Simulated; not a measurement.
# C: a line through a two-coordinate scan

One line of a two-coordinate grid on C (P6_3/mmc, No. 194; 8 atoms in the cell): amplitude of mode 18 (1231 cm⁻¹) is varied, at amplitude of mode 8 (768 cm⁻¹) = −0.012 Å.

A COD entry behind a cell of this session may itself be a prediction, so a difference from it is no test against experiment.

Program: an electronic-structure code. Level of theory: DFT LDA, scalar-relativistic, plane waves, PAW. These are calculated values, not measurements.

7 further runs of the same task are left out: 7 set aside as unsound or not needed. Runs told in other sessions of the task aren't counted.

### Step 1. The structure to begin with

It takes space group P6_3/mmc (No. 194, hexagonal). Conventional cell: a = 2.483 Å, b = 2.483 Å, c = 4.136 Å, α = 90.00°, β = 90.00°, γ = 120.00°. C (site symmetry 3m) is surrounded by 4 C at 1.52 to 1.55 Å.

Structure file:

```
CELL_PARAMETERS angstrom
2.48311 0.00000 0.00000
-1.24155 2.15043 0.00000
0.00000 0.00000 4.13591
ATOMIC_POSITIONS crystal
C 0.33333 0.66667 0.06283
C 0.66667 0.33333 0.56283
C 0.33333 0.66667 0.43717
C 0.66667 0.33333 0.93717
```

This cell was relaxed beforehand with the same method: volume 5.52 Å³/atom, gap on the mesh 3.03 eV.

### Step 2. The scan

The energy is mapped over two normal modes frozen in (zone-centre modes of the cell shown, which folds in the wave vector (0, 1/2, 0) of the primitive cell).

- amplitude of mode 8 (768 cm⁻¹), largest displacement: 11 values from −0.060 to 0.060 Å
- amplitude of mode 18 (1231 cm⁻¹), largest displacement: 11 values from −0.060 to 0.060 Å

Nothing else is relaxed (the cell and all other modes fixed). Energies count from the relaxed high-symmetry cell. Points are written as (first, second).

The modes come from a phonon run on the reference cell, made beforehand.

The patterns, per unit of each coordinate (Å):

```tsv
atom	x1	y1	z1	x2	y2	z2
C1	1.000	0.000	0.000	1.000	0.000	0.000
C2	-1.000	0.000	0.000	-1.000	0.000	0.000
C3	-1.000	0.000	0.000	1.000	0.000	0.000
C4	1.000	0.000	0.000	-1.000	0.000	0.000
C5	-1.000	0.000	0.000	-1.000	0.000	0.000
C6	1.000	0.000	0.000	1.000	0.000	0.000
C7	1.000	0.000	0.000	-1.000	0.000	0.000
C8	-1.000	0.000	0.000	1.000	0.000	0.000
```

### Step 3. Grid point (−0.012 Å, −0.060 Å)

The input, input.yaml:

```yaml
crystal:
  lattice:
    - [-2.4831064207, 0.0, 0.0]
    - [0.0, 0.0, -4.1359115893]
    - [0.0, -4.3008664813, 0.0]
  atoms:
    - { symbol: C, position: [0.5289959381, 0.9371743693, 0.1666666667] }
    - { symbol: C, position: [-0.0289959381, 0.9371743693, 0.6666666667] }
    - { symbol: C, position: [1.0193306254, 0.4371743693, 0.3333333333] }
    - { symbol: C, position: [0.4806693746, 0.4371743693, 0.8333333333] }
    - { symbol: C, position: [0.4710040619, 0.5628256307, 0.1666666667] }
    - { symbol: C, position: [0.0289959381, 0.5628256307, 0.6666666667] }
    - { symbol: C, position: [0.9806693746, 0.0628256307, 0.3333333333] }
    - { symbol: C, position: [0.5193306254, 0.0628256307, 0.8333333333] }
basis:
  ecutwfc: 520.0
kpoints:
  mp_grid: { grid: [10, 6, 6] }
hamiltonian:
  xc: lda
  pseudopotentials: { kind: paw, paw: { folder: soft_1 } }
scf:
  occupations: { method: gaussian, width: 0.05 }
output:
  forces: true
  stress: true
  eigenvalues: true
```

Run with:

```
$ dft run input.yaml --threads 2 --pin off --max-ram 4096MiB --backend cpu --events-out ev --progress --plain --runs-dir out
```

The program printed (excerpt; [...] marks lines left out):

```text
Warning: <dir> the record states the generating functional pbe (its physics header spells it `PBE`), which answers neither for hamiltonian.xc's functional nor for the lda family's — results may be inconsistent (PPs are generated against a specific XC)
Warning: RAYON_NUM_THREADS=2 ignored (pool sized by the plan → 2); use --threads N
[...]
Pseudopotentials: kind: paw
Pseudopotential: C, paw, valence charge 4, recommended cutoff 420 eV (normal), <dir>
Functional definition: SPW92
[...]
Crystal: 8 atoms, lattice volume = 44.170 Å³
Basis set: ecut = 520 eV, 1169 PW (Γ)
Bands: 24, of which v1, the nominal top of the filled ones, is band 16 counted from 1 (15 counted from 0)
Symmetry: 4 space group operations
Space group: Pnc2 (ITA 30), of the structure as read, at distance tolerance 3.5e-5 Å
k-points: 96 of 360 (time reversal used)
[...]
SCF iter   1: F=—  HF=-1945.832427 eV  |F-HF|=—  |Δ(HF+E_count)|=         —  Δρ=1.49e-1  dr2=6.95e0  ethr=3.10e-3  ⟨swp⟩=5.9  Hψ=11032  notcnv=0
[...]
SCF iter   7: F=-1942.800841 eV  HF=-1942.800841 eV  |F-HF|=8.10e-9  |Δ(HF+E_count)|=   2.49e-7  Δρ=6.37e-6  dr2=1.41e-8  ethr=3.13e-10  ⟨swp⟩=11.4  Hψ=11792  notcnv=0
[...]
SCF converged after 7 iterations
Free energy (F): -1942.800841 eV
[...]
E sigma→0 (E₀):  -1942.800841 eV
Fermi energy:    15.393185 eV
[...]
--- Forces (eV/Å), atoms counted from 1 ---
  atom   1  C      4.32749484     0.64839810     0.43226558
  atom   2  C     -4.32749484     0.64839810     0.43226558
  atom   3  C      3.70568842    -0.64839711     0.42826316
  atom   4  C     -3.70568842    -0.64839711     0.42826316
  atom   5  C     -4.32749484     0.64839810    -0.43226558
  atom   6  C      4.32749484     0.64839810    -0.43226558
  atom   7  C     -3.70568842    -0.64839711    -0.42826316
  atom   8  C      3.70568842    -0.64839711    -0.42826316
[...]
--- Stress (GPa, compression-positive) ---
        9.945960       0.000000       0.000000
        0.000000       6.687465       0.000000
        0.000000       0.000000       1.796679
  P = ⅓ Tr σ = 6.1434 GPa (61.434 kbar)
--- Band table (eV; the first three rows and the last of 96) ---
  k-point 0: bands = ["-8.1758", "-2.7796", "-2.4776", "-1.0677", "-0.1252", "2.3636", "3.7023", "4.3920", "7.3453", "7.6065", "9.6972", "10.9831", "11.3678", "13.8331", "13.8928", "14.0184", "17.5751", "18.0553", "18.5470", "18.6695", "21.9447", "21.9684", "22.0003"]
[...]
```

It took 7.3 s on 2 threads of Arm Neoverse V1, shared host; peak memory 0.39 GiB.

Energy on the map's scale: 0.98 eV.

### Step 4. Point (−0.012 Å, −0.048 Å)

The input, input.yaml:

```yaml
crystal:
  lattice:
    - [-2.4831064207, 0.0, 0.0]
    - [0.0, 0.0, -4.1359115893]
    - [0.0, -4.3008664813, 0.0]
  atoms:
    - { symbol: C, position: [0.5241632817, 0.9371743693, 0.1666666667] }
    - { symbol: C, position: [-0.0241632817, 0.9371743693, 0.6666666667] }
    - { symbol: C, position: [1.014497969, 0.4371743693, 0.3333333333] }
    - { symbol: C, position: [0.485502031, 0.4371743693, 0.8333333333] }
    - { symbol: C, position: [0.4758367183, 0.5628256307, 0.1666666667] }
    - { symbol: C, position: [0.0241632817, 0.5628256307, 0.6666666667] }
    - { symbol: C, position: [0.985502031, 0.0628256307, 0.3333333333] }
    - { symbol: C, position: [0.514497969, 0.0628256307, 0.8333333333] }
basis:
  ecutwfc: 520.0
kpoints:
  mp_grid: { grid: [10, 6, 6] }
hamiltonian:
  xc: lda
  pseudopotentials: { kind: paw, paw: { folder: soft_1 } }
scf:
  occupations: { method: gaussian, width: 0.05 }
output:
  forces: true
  stress: true
  eigenvalues: true
```

Run with:

```
$ dft run input.yaml --threads 2 --pin off --max-ram 4096MiB --backend cpu --events-out ev --progress --plain --runs-dir out
```

The program printed (excerpt; [...] marks lines left out):

```text
[...]
SCF converged after 7 iterations
Free energy (F): -1943.147955 eV
[...]
E sigma→0 (E₀):  -1943.147955 eV
Fermi energy:    15.402148 eV
[...]
--- Forces (eV/Å), atoms counted from 1 ---
  atom   1  C      3.52616269     0.41369738     0.27666187
  atom   2  C     -3.52616269     0.41369738     0.27666187
  atom   3  C      2.90301727    -0.41369652     0.27293380
  atom   4  C     -2.90301727    -0.41369652     0.27293380
  atom   5  C     -3.52616269     0.41369738    -0.27666187
  atom   6  C      3.52616269     0.41369738    -0.27666187
  atom   7  C     -2.90301727    -0.41369652    -0.27293380
  atom   8  C      2.90301727    -0.41369652    -0.27293380
[...]
--- Stress (GPa, compression-positive) ---
        6.350215       0.000000       0.000000
        0.000000       4.272987       0.000000
        0.000000       0.000000       1.130902
  P = ⅓ Tr σ = 3.9180 GPa (39.180 kbar)
--- Band table (eV; the first three rows and the last of 96) ---
  k-point 0: bands = ["-8.1618", "-2.7510", "-2.4326", "-1.0615", "-0.1249", "2.4542", "3.7245", "4.3987", "7.3138", "7.6485", "9.9132", "10.8940", "11.2650", "13.6738", "13.8901", "13.9653", "17.8550", "18.3089", "18.7403", "18.7698", "21.8980", "22.0561", "22.1654"]
[...]
```

Wall time 7.3 s (2 threads of Arm Neoverse V1, shared host); peak memory 0.39 GiB.

Energy on the map's scale: 0.63 eV.

### Step 5. Grid point (−0.012 Å, −0.036 Å)

The input, input.yaml:

```yaml
crystal:
  lattice:
    - [-2.4831064207, 0.0, 0.0]
    - [0.0, 0.0, -4.1359115893]
    - [0.0, -4.3008664813, 0.0]
  atoms:
    - { symbol: C, position: [0.5193306254, 0.9371743693, 0.1666666667] }
    - { symbol: C, position: [-0.0193306254, 0.9371743693, 0.6666666667] }
    - { symbol: C, position: [1.0096653127, 0.4371743693, 0.3333333333] }
    - { symbol: C, position: [0.4903346873, 0.4371743693, 0.8333333333] }
    - { symbol: C, position: [0.4806693746, 0.5628256307, 0.1666666667] }
    - { symbol: C, position: [0.0193306254, 0.5628256307, 0.6666666667] }
    - { symbol: C, position: [0.9903346873, 0.0628256307, 0.3333333333] }
    - { symbol: C, position: [0.5096653127, 0.0628256307, 0.8333333333] }
basis:
  ecutwfc: 520.0
kpoints:
  mp_grid: { grid: [10, 6, 6] }
hamiltonian:
  xc: lda
  pseudopotentials: { kind: paw, paw: { folder: soft_1 } }
scf:
  occupations: { method: gaussian, width: 0.05 }
output:
  forces: true
  stress: true
  eigenvalues: true
```

Run with:

```
$ dft run input.yaml --threads 2 --pin off --max-ram 4096MiB --backend cpu --events-out ev --progress --plain --runs-dir out
```

The program printed (excerpt; [...] marks lines left out):

```text
Warning: <dir> the record states the generating functional pbe (its physics header spells it `PBE`), which answers neither for hamiltonian.xc's functional nor for the lda family's — results may be inconsistent (PPs are generated against a specific XC)
Warning: RAYON_NUM_THREADS=2 ignored (pool sized by the plan → 2); use --threads N
[...]
[... 3 set-up lines as earlier in the session ...]
[...]
Crystal: 8 atoms, lattice volume = 44.170 Å³
Basis set: ecut = 520 eV, 1169 PW (Γ)
Bands: 24, of which v1, the nominal top of the filled ones, is band 16 counted from 1 (15 counted from 0)
[... 2 set-up lines as earlier in the session ...]
k-points: 96 of 360 (time reversal used)
[...]
SCF iter   1: F=—  HF=-1946.374246 eV  |F-HF|=—  |Δ(HF+E_count)|=         —  Δρ=1.47e-1  dr2=6.80e0  ethr=3.10e-3  ⟨swp⟩=5.9  Hψ=10865  notcnv=0  defer=4
[...]
SCF iter   7: F=-1943.418012 eV  HF=-1943.418012 eV  |F-HF|=6.41e-9  |Δ(HF+E_count)|=   3.06e-7  Δρ=5.02e-6  dr2=1.02e-8  ethr=3.13e-10  ⟨swp⟩=11.5  Hψ=11630  notcnv=0
[...]
SCF converged after 7 iterations
Free energy (F): -1943.418012 eV
[...]
E sigma→0 (E₀):  -1943.418012 eV
Fermi energy:    15.409970 eV
[...]
--- Forces (eV/Å), atoms counted from 1 ---
  atom   1  C      2.72347404     0.23260630     0.15643030
  atom   2  C     -2.72347404     0.23260630     0.15643030
  atom   3  C      2.09933535    -0.23260654     0.15330647
  atom   4  C     -2.09933535    -0.23260654     0.15330647
  atom   5  C     -2.72347404     0.23260630    -0.15643030
  atom   6  C      2.72347404     0.23260630    -0.15643030
  atom   7  C     -2.09933535    -0.23260654    -0.15330647
  atom   8  C      2.09933535    -0.23260654    -0.15330647
[...]
--- Stress (GPa, compression-positive) ---
        3.548569       0.000000       0.000000
        0.000000       2.401276       0.000000
        0.000000       0.000000       0.624076
  P = ⅓ Tr σ = 2.1913 GPa (21.913 kbar)
--- Band table (eV; the first three rows and the last of 96) ---
[... band rows left out ...]
[...]
```

It took 7.2 s on 2 threads of Arm Neoverse V1, shared host; peak memory 0.39 GiB.

On the map this point reads 0.36 eV.

### Step 6. Grid point (−0.012 Å, −0.024 Å)

The input, input.yaml:

```yaml
crystal:
  lattice:
    - [-2.4831064207, 0.0, 0.0]
    - [0.0, 0.0, -4.1359115893]
    - [0.0, -4.3008664813, 0.0]
  atoms:
    - { symbol: C, position: [0.514497969, 0.9371743693, 0.1666666667] }
    - { symbol: C, position: [-0.014497969, 0.9371743693, 0.6666666667] }
    - { symbol: C, position: [1.0048326563, 0.4371743693, 0.3333333333] }
    - { symbol: C, position: [0.4951673437, 0.4371743693, 0.8333333333] }
    - { symbol: C, position: [0.485502031, 0.5628256307, 0.1666666667] }
    - { symbol: C, position: [0.014497969, 0.5628256307, 0.6666666667] }
    - { symbol: C, position: [0.9951673437, 0.0628256307, 0.3333333333] }
    - { symbol: C, position: [0.5048326563, 0.0628256307, 0.8333333333] }
basis:
  ecutwfc: 520.0
kpoints:
  mp_grid: { grid: [10, 6, 6] }
hamiltonian:
  xc: lda
  pseudopotentials: { kind: paw, paw: { folder: soft_1 } }
scf:
  occupations: { method: gaussian, width: 0.05 }
output:
  forces: true
  stress: true
  eigenvalues: true
```

Run with:

```
$ dft run input.yaml --threads 2 --pin off --max-ram 4096MiB --backend cpu --events-out ev --progress --plain --runs-dir out
```

The program printed (excerpt; [...] marks lines left out):

```text
[...]
SCF converged after 7 iterations
Free energy (F): -1943.610934 eV
[...]
E sigma→0 (E₀):  -1943.610934 eV
Fermi energy:    15.416050 eV
[...]
--- Forces (eV/Å), atoms counted from 1 ---
  atom   1  C      1.92012488     0.10403971     0.07080418
  atom   2  C     -1.92012488     0.10403971     0.07080418
  atom   3  C      1.29530957    -0.10404104     0.06866909
  atom   4  C     -1.29530957    -0.10404104     0.06866909
  atom   5  C     -1.92012488     0.10403971    -0.07080418
  atom   6  C      1.92012488     0.10403971    -0.07080418
  atom   7  C     -1.29530957    -0.10404104    -0.06866909
  atom   8  C      1.29530957    -0.10404104    -0.06866909
[...]
--- Stress (GPa, compression-positive) ---
        1.544638       0.000000       0.000000
        0.000000       1.067898       0.000000
        0.000000       0.000000       0.268307
  P = ⅓ Tr σ = 0.9603 GPa (9.603 kbar)
--- Band table (eV; the first three rows and the last of 96) ---
  k-point 0: bands = ["-8.1429", "-2.7127", "-2.3712", "-1.0532", "-0.1246", "2.5791", "3.7542", "4.4078", "7.2709", "7.7068", "10.3262", "10.7723", "11.0167", "13.4480", "13.8868", "13.8927", "18.2810", "18.7064", "18.8316", "19.1068", "21.8347", "22.1709", "22.4091"]
[...]
```

Wall time 7.3 s (2 threads of Arm Neoverse V1, shared host); peak memory 0.39 GiB.

On the map this point reads 0.17 eV.

[end of part 1 of 2]
